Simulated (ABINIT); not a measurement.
# HfTeS (P3m1) in ABINIT: a series of runs

Aim: see how the results for HfTeS move with the level of theory and the settings. Levels: LDA, PBEsol. Tasks: single point.

All numbers are computed with ABINIT 10.8.3 (patched build); they aren't measurements. Logs are shortened: lines on timing, memory, paths and dates and some standing lists are left out, and cuts for length are marked. The log counts tension as positive stress, the text compression.

### 1 The crystal as given

Symmetry: P3m1, No. 156, trigonal system. The conventional cell has a = 3.815 Å, b = 3.815 Å, c = 6.606 Å, α = 90.00°, β = 90.00°, γ = 120.00°. Around Hf (site symmetry 3m) lie 3 S at 2.54 Å and 3 Te at 2.89 Å. Te (site symmetry 3m) is surrounded by 3 Hf at 2.89 Å. Around S (site symmetry 3m) lie 3 Hf at 2.54 Å.

The cell comes from a database or a generator and needn't be the stable form of this composition.

### 2 Single point, LDA

run.abi reads:

```
# Pseudopotentials
pp_dirpath "./"
pseudos "Hf.upf, Te.upf, S.upf"

# Structure
acell 3*1.0
rprim
     7.2100277070     0.0000000000     0.0000000000
    -3.6050138534     6.2440671562     0.0000000000
     0.0000000000     0.0000000000    12.4837503394
ntypat 3
znucl 72 52 16
natom 3
typat 1 2 3
xred
     0.3333333333     0.6666666667     0.0298615300
     0.0000000000     0.0000000000     0.7474252100
     0.6666666667     0.3333333333     0.2227142600

# Plane-wave basis
ecut 35.0

# k points
kptopt 1
ngkpt 6 6 3
nshiftk 1
shiftk 0.0 0.0 0.0

# Exchange and correlation
ixc 7

# Bands and occupations
nband 21
occopt 3
tsmear 0.00183747

# SCF cycle
nstep 100
tolvrs 1.0e-10

# Output
iomode 3
prtwf 0
prtden 0
prteig 0
prtebands 0
enunit 2
```

Potentials or basis: PseudoDojo NC SR LDA v0.4.1 standard.

The run is started by

```sh
$ abinit run.abi > log 2>&1
```

run.abo:

```text
.Version 10.8.3 of ABINIT
 Symmetries : space group P3 m 1 (#156); Bravais hP (primitive hexag.)
================================================================================
 Values of the parameters that define the memory need of the present run
     intxc =       0    ionmov =       0      iscf =       7    lmnmax =       8
     lnmax =       8     mgfft =      72  mpssoang =       4    mqgrid =    3325
     natom =       3  nloc_mem =       1    nspden =       1   nspinor =       1
    nsppol =       1      nsym =       6    n1xccc =    2501    ntypat =       3
    occopt =       3   xclevel =       1
       mpw =        5583          nfft =      115200          nkpt =          17
================================================================================
================================================================================

--------------------------------------------------------------------------------
------------- Echo of variables that govern the present computation ------------
--------------------------------------------------------------------------------
 -outvars: echo values of preprocessed input variables --------
            acell      1.0000000000E+00  1.0000000000E+00  1.0000000000E+00 Bohr
              amu      1.78490000E+02  1.27600000E+02  3.20660000E+01
             ecut      3.50000000E+01 Hartree
           enunit           2
              ixc           7
         kptrlatt        6    0    0      0    6    0      0    0    3
          kptrlen      3.74512510E+01
            natom           3
            nband          21
            ngfft          40      40      72
             nkpt          17
            nstep         100
             nsym           6
           ntypat           3
           occopt           3
           prtden           0
        prtebands           0
           prteig           0
            prtwf           0
            rprim      7.2100277070E+00  0.0000000000E+00  0.0000000000E+00
                      -3.6050138534E+00  6.2440671562E+00  0.0000000000E+00
                       0.0000000000E+00  0.0000000000E+00  1.2483750339E+01
          spgroup         156
           tolvrs      1.00000000E-10
           tsmear      1.83747000E-03 Hartree
            typat      1  2  3
           xangst     -1.5549103206E-10  2.2028120269E+00  1.9726873654E-01
                      -1.9076941567E-10  1.1014085501E-10  4.9375777744E+00
                       1.9076911748E+00  1.1014060135E+00  1.4712762769E+00
            xcart     -2.9383546564E-10  4.1627114377E+00  3.7278388527E-01
                      -3.6050194882E-10  2.0813605125E-10  9.3306697190E+00
                       3.6050138532E+00  2.0813557189E+00  2.7803092189E+00
             xred      3.3333333330E-01  6.6666666670E-01  2.9861530000E-02
                      -3.3333373099E-11  3.3333410106E-11  7.4742521000E-01
                       6.6666666663E-01  3.3333333337E-01  2.2271426000E-01
            znucl       72.00000   52.00000   16.00000

================================================================================

 chkinp: Checking input parameters for consistency.

================================================================================
== DATASET  1 ==================================================================

--- !DatasetInfo
iteration_state: {dtset: 1, }
dimensions: {natom: 3, nkpt: 17, mband: 21, nsppol: 1, nspinor: 1, nspden: 1, mpw: 5583, }
cutoff_energies: {ecut:  35.0, pawecutdg:  -1.0, }
electrons: {nelect:   3.40000000E+01, charge:   0.00000000E+00, occopt:   3.00000000E+00, tsmear:   1.83747000E-03, }
meta: {optdriver: 0, ionmov: 0, optcell: 0, iscf: 7, paral_kgb: 0, }
...

 Exchange-correlation functional for the present dataset will be:
  LDA: Perdew-Wang 92 LSD fit to Ceperley-Alder data - ixc=7
  J.P.Perdew and Y.Wang, PRB 45, 13244 (1992)

 Real(R)+Recip(G) space primitive vectors, cartesian coordinates (Bohr,Bohr^-1):
 R(1)=  7.2100277  0.0000000  0.0000000  G(1)=  0.1386957  0.0800760  0.0000000
 R(2)= -3.6050139  6.2440672  0.0000000  G(2)=  0.0000000  0.1601520  0.0000000
 R(3)=  0.0000000  0.0000000 12.4837503  G(3)=  0.0000000  0.0000000  0.0801041
 Unit cell volume ucvol=  5.6201716E+02 bohr^3
 Angles (23,13,12)=  9.00000000E+01  9.00000000E+01  1.20000000E+02 degrees

 getcut: wavevector=  0.0000  0.0000  0.0000  ngfft=  40  40  72
         ecut(hartree)=     35.000   => boxcut(ratio)=   2.08317

--- Pseudopotential description ------------------------------------------------
- pspini: atom type   1  psp file is ./Hf.upf
12 -1012 3 -1 1618                            pspcod,pspxc,lmax,lloc,mmax
     nproj     2     2     2     2

- pspini: atom type   2  psp file is ./Te.upf
12 -1012 2 -1 1278                            pspcod,pspxc,lmax,lloc,mmax
     nproj     2     2     2     0

- pspini: atom type   3  psp file is ./S.upf
12 -1012 2 -1 1132                            pspcod,pspxc,lmax,lloc,mmax
     nproj     2     2     2     0

   2.26916222E+03                                ecore*ucvol(ha*bohr**3)
--------------------------------------------------------------------------------

================================================================================

--- !BeginCycle
iteration_state: {dtset: 1, }
solver: {iscf: 7, nstep: 100, nline: 4, wfoptalg: 0, }
tolerances: {tolvrs: 1.00E-10, }
...

     iter   Etot(hartree)      deltaE(h)  residm     vres2
 ETOT  1  -172.04019964314    -1.720E+02 7.789E-01 2.186E+02
 ETOT  2  -172.22479532456    -1.846E-01 2.687E-02 4.798E+02
 ETOT  3  -172.26501036129    -4.022E-02 1.207E-02 2.210E+00
 ETOT  4  -172.26517044560    -1.601E-04 3.246E-03 1.311E+00
 ETOT  5  -172.26522422622    -5.378E-05 1.375E-03 4.537E-02
 ETOT  6  -172.26522571156    -1.485E-06 1.732E-03 1.012E-02
 ETOT  7  -172.26522623566    -5.241E-07 7.133E-04 2.387E-04
 ETOT  8  -172.26522624754    -1.188E-08 8.250E-04 7.421E-06
 ETOT  9  -172.26522624794    -3.973E-10 2.990E-04 4.205E-07
 ETOT 10  -172.26522624798    -3.885E-11 3.043E-04 3.897E-08
 ETOT 11  -172.26522624798    -3.212E-12 1.049E-04 1.056E-09
 ETOT 12  -172.26522624798     7.958E-13 1.017E-04 2.690E-10
 ETOT 13  -172.26522624798     2.842E-14 3.448E-05 7.787E-12

 At SCF step   13       vres2   =  7.79E-12 < tolvrs=  1.00E-10 =>converged.

 Cartesian components of stress tensor (hartree/bohr^3)
  sigma(1 1)=  1.75667369E-04  sigma(3 2)=  0.00000000E+00
  sigma(2 2)=  1.75667369E-04  sigma(3 1)=  0.00000000E+00
  sigma(3 3)=  9.98597157E-05  sigma(2 1)= -1.17867171E-13

--- !ResultsGS
iteration_state: {dtset: 1, }
comment   : Summary of ground state results
lattice_vectors:
- [  7.2100277,   0.0000000,   0.0000000, ]
- [ -3.6050139,   6.2440672,   0.0000000, ]
- [  0.0000000,   0.0000000,  12.4837503, ]
lattice_lengths: [   7.21003,    7.21003,   12.48375, ]
lattice_angles: [ 90.000,  90.000, 120.000, ] # degrees, (23, 13, 12)
lattice_volume:   5.6201716E+02
convergence: {deltae:  2.842E-14, res2:  7.787E-12, residm:  3.448E-05, diffor: null, }
etotal    :  -1.72265226E+02
entropy   :   0.00000000E+00
fermie    :   1.94218819E-01
cartesian_stress_tensor: # hartree/bohr^3
- [  1.75667369E-04,  -1.17867171E-13,   0.00000000E+00, ]
- [ -1.17867171E-13,   1.75667369E-04,   0.00000000E+00, ]
- [  0.00000000E+00,   0.00000000E+00,   9.98597157E-05, ]
pressure_GPa:  -4.4249E+00
xred      :
- [  3.3333E-01,   6.6667E-01,   2.9862E-02, Hf]
- [ -3.3333E-11,   3.3333E-11,   7.4743E-01, Te]
- [  6.6667E-01,   3.3333E-01,   2.2271E-01,  S]
cartesian_forces: # hartree/bohr
- [ -1.40046890E-29,   2.42568329E-29,   3.19081446E-03, ]
- [  2.21740909E-28,  -3.84066521E-28,   3.61762975E-03, ]
- [ -2.07736220E-28,   3.59809688E-28,  -6.80844421E-03, ]
force_length_stats: {min:   3.19081446E-03, max:   6.80844421E-03, mean:   4.53896281E-03, }
...

 Integrated electronic density in atomic spheres:
 ------------------------------------------------
 Atom  Sphere_radius  Integrated_density
    1        2.00000          8.36237401
    2        2.00000         11.98846843
    3        2.00000          3.92385943
================================================================================

 ----iterations are completed or convergence reached----

 Mean square residual over all n,k,spin=   25.441E-08; max=  34.482E-06
 reduced coordinates (array xred) for    3 atoms
       0.333333333300      0.666666666700      0.029861530000
      -0.000000000033      0.000000000033      0.747425210000
       0.666666666633      0.333333333367      0.222714260000
 rms dE/dt=  3.4722E-02; max dE/dt=  8.4995E-02; dE/dt below (all hartree)
    1       0.000000000000     -0.000000000000     -0.039833466607
    2      -0.000000000000      0.000000000000     -0.045161722046
    3       0.000000000000     -0.000000000000      0.084994782221

 cartesian coordinates (angstrom) at end:
    1     -0.00000000015549     2.20281202688836     0.19726873654426
    2     -0.00000000019077     0.00000000011014     4.93757777441499
    3      1.90769117479448     1.10140601349925     1.47127627688834

 cartesian forces (hartree/bohr) at end:
    1     -0.00000000000000     0.00000000000000     0.00319081446250
    2      0.00000000000000    -0.00000000000000     0.00361762974595
    3     -0.00000000000000     0.00000000000000    -0.00680844420846
 frms,max,avg= 2.7813557E-03 6.8084442E-03   0.000E+00  0.000E+00  1.085E-08 h/b

 cartesian forces (eV/Angstrom) at end:
    1     -0.00000000000000     0.00000000000000     0.16407827670661
    2      0.00000000000000    -0.00000000000000     0.18602600102687
    3     -0.00000000000000     0.00000000000000    -0.35010427773348
 frms,max,avg= 1.4302306E-01 3.5010428E-01   0.000E+00  0.000E+00  5.580E-07 e/A
 length scales=  1.000000000000  1.000000000000  1.000000000000 bohr
              =  0.529177210544  0.529177210544  0.529177210544 angstroms
 Fermi (or HOMO) energy (hartree) =   0.19422   Average Vxc (hartree)=  -0.36721
 Eigenvalues (hartree) for nkpt=  17  k points:
 kpt#   1, nband= 21, wtk=  0.00926, kpt=  0.0000  0.0000  0.0000 (reduced coord)
  -2.12572   -1.14321   -1.14321   -1.14220   -1.14220   -1.14168   -0.97213   -0.97090
  -0.97090   -0.30995   -0.23005   -0.00682    0.05457    0.05457    0.15072    0.19740
   0.19740    0.21878    0.21878    0.24253    0.30529
      occupation numbers for kpt#   1
   2.00000    2.00000    2.00000    2.00000    2.00000    2.00000    2.00000    2.00000
   2.00000    2.00000    2.00000    2.00000    2.00000    2.00000    2.00000    0.30032
   0.30032    0.00000    0.00000    0.00000    0.00000
 prteigrs : prtvol=0 or 1, do not print more k-points.

 Fermi (or HOMO) energy (eV) =   5.28496   Average Vxc (eV)=  -9.99222
 Eigenvalues (   eV  ) for nkpt=  17  k points:
 kpt#   1, nband= 21, wtk=  0.00926, kpt=  0.0000  0.0000  0.0000 (reduced coord)
 -57.84366  -31.10831  -31.10831  -31.08071  -31.08071  -31.06658  -26.45292  -26.41949
 -26.41949   -8.43428   -6.26003   -0.18547    1.48482    1.48482    4.10119    5.37163
   5.37163    5.95342    5.95342    6.59958    8.30745
 prteigrs : prtvol=0 or 1, do not print more k-points.

--- !EnergyTerms
iteration_state     : {dtset: 1, }
comment             : Components of total free energy in Hartree
kinetic             :  7.49913302458561E+01
hartree             :  4.71502667007312E+01
xc                  : -4.15490012191028E+01
Ewald energy        : -9.31701936415766E+01
psp_core            :  4.03753193055350E+00
local_psp           : -1.38969559597470E+02
non_local_psp       : -2.47551634897129E+01
internal            : -1.72264789070722E+02
'-kT*entropy'       : -4.37177256397870E-04
total_energy        : -1.72265226247978E+02
total_energy_eV     : -4.68757560818504E+03
band_energy         : -2.16231005306130E+01
...

 Cartesian components of stress tensor (hartree/bohr^3)
  sigma(1 1)=  1.75667369E-04  sigma(3 2)=  0.00000000E+00
  sigma(2 2)=  1.75667369E-04  sigma(3 1)=  0.00000000E+00
  sigma(3 3)=  9.98597157E-05  sigma(2 1)= -1.17867171E-13

-Cartesian components of stress tensor (GPa)         [Pressure= -4.4249E+00 GPa]
- sigma(1 1)=  5.16831242E+00  sigma(3 2)=  0.00000000E+00
- sigma(2 2)=  5.16831242E+00  sigma(3 1)=  0.00000000E+00
- sigma(3 3)=  2.93797427E+00  sigma(2 1)= -3.46777189E-09

== END DATASET(S) ==============================================================
================================================================================

 -outvars: echo values of variables after computation  --------
            acell      1.0000000000E+00  1.0000000000E+00  1.0000000000E+00 Bohr
           etotal     -1.7226522625E+02
            fcart     -1.4004689021E-29  2.4256832929E-29  3.1908144625E-03
                       2.2174090950E-28 -3.8406652137E-28  3.6176297460E-03
                      -2.0773622048E-28  3.5980968844E-28 -6.8084442085E-03
            rprim      7.2100277070E+00  0.0000000000E+00  0.0000000000E+00
                      -3.6050138534E+00  6.2440671562E+00  0.0000000000E+00
                       0.0000000000E+00  0.0000000000E+00  1.2483750339E+01
           strten      1.7566736863E-04  1.7566736876E-04  9.9859715681E-05
                       0.0000000000E+00  0.0000000000E+00 -1.1786717090E-13
           xangst     -1.5549103206E-10  2.2028120269E+00  1.9726873654E-01
                      -1.9076941567E-10  1.1014085501E-10  4.9375777744E+00
                       1.9076911748E+00  1.1014060135E+00  1.4712762769E+00
             xred      3.3333333330E-01  6.6666666670E-01  2.9861530000E-02
                      -3.3333373099E-11  3.3333410106E-11  7.4742521000E-01
                       6.6666666663E-01  3.3333333337E-01  2.2271426000E-01
 Calculation completed.
```

Run time: 1.7 min. Hardware: 1 thread of Arm Neoverse V1, shared host; peak memory 0.11 GiB.

What came out:

```yaml
Free_energy: -4687.5756 eV
Pressure: -4.4 GPa
Largest_force: 0.350 eV/Å
Band_gap_on_the_k_mesh: none (metal or under the smearing width)
Valence_electrons_inside_the_program's_atomic_spheres: Hf 8.36; Te 11.99; S 3.92
```

Forces on the atoms (eV/Å):
```
Hf   0.000  0.000  0.164
Te   0.000  0.000  0.186
S    0.000  0.000 -0.350
```

Stress tensor (GPa, compression positive):
```
-5.17  0.00  0.00
 0.00 -5.17  0.00
 0.00  0.00 -2.94
```

Levels at points of the mesh, in eV from the Fermi level:
| k point | band 14 | band 15 | band 16 | band 17 | band 18 | band 19 | band 20 | band 21 |
| --- | --- | --- | --- | --- | --- | --- | --- | --- |
| (0.00, 0.00, 0.00) | -3.80 | -1.18 | 0.09 | 0.09 | 0.67 | 0.67 | 1.31 | 3.02 |
| (0.50, 0.00, 0.00) | -3.60 | -3.49 | -2.49 | -1.40 | 0.09 | 2.25 | 2.33 | 3.69 |

### 3 Single point, PBEsol

run.abi reads:

```
# Pseudopotentials
pp_dirpath "./"
pseudos "Hf.upf, Te.upf, S.upf"

# Structure
acell 3*1.0 Angstrom
rprim
     3.8153823525     0.0000000000     0.0000000000
    -1.9076911762     3.3042180424     0.0000000000
     0.0000000000     0.0000000000     6.6061161862
ntypat 3
znucl 72 52 16
natom 3
typat 1 2 3
xred
     0.3333333333     0.6666666667     0.0298615300
     0.0000000000     0.0000000000     0.7474252100
     0.6666666667     0.3333333333     0.2227142600

# Plane-wave basis
ecut 925.187132 eV

# k points
kptopt 1
ngkpt 6 6 3
nshiftk 1
shiftk 0.0 0.0 0.0

# Exchange and correlation
ixc -116133

# Bands and occupations
nband 21
occopt 3
tsmear 0.05 eV

# SCF cycle
nstep 100
tolvrs 1.0e-10

# Output
iomode 3
prtwf 0
prtden 0
prteig 0
prtebands 0
enunit 1
```

Potentials or basis: PseudoDojo NC SR PBEsol v0.4.1 standard.

The run is started by

```sh
$ abinit run.abi > log 2>&1
```

Run time: 1.7 min. Hardware: 1 thread of Arm Neoverse V1, shared host; peak memory 0.12 GiB.

Results (log left out):

| Quantity | Value |
| --- | --- |
| Free energy | -4685.9875 eV |
| Pressure | -2.1 GPa |
| Largest force | 0.162 eV/Å |
| Band gap on the k mesh | none (metal or under the smearing width) |
| Valence electrons inside the program's atomic spheres | Hf 8.35; Te 11.97; S 3.93 |

Forces on the atoms (eV/Å):
```
Hf   0.000  0.000  0.162
Te   0.000  0.000 -0.077
S    0.000  0.000 -0.086
```

Stress tensor (GPa, compression positive):
```
-2.81  0.00  0.00
 0.00 -2.81  0.00
 0.00  0.00 -0.67
```

Levels at points of the mesh, in eV from the Fermi level:
| k point | band 13 | band 14 | band 15 | band 16 | band 17 | band 18 | band 19 | band 20 | band 21 |
| --- | --- | --- | --- | --- | --- | --- | --- | --- | --- |
| (0.00, 0.00, 0.00) | -3.84 | -3.84 | -1.21 | 0.07 | 0.07 | 0.69 | 0.69 | 1.33 | 3.06 |
| (0.50, 0.00, 0.00) | -4.03 | -3.65 | -3.52 | -2.53 | -1.43 | 0.10 | 2.30 | 2.39 | 3.71 |

Caveat: the cutoff is short for stress, so the pressure is rough; this functional lacks dispersion, which binds the layers, so the pressure and a relaxed spacing across them are unreliable.
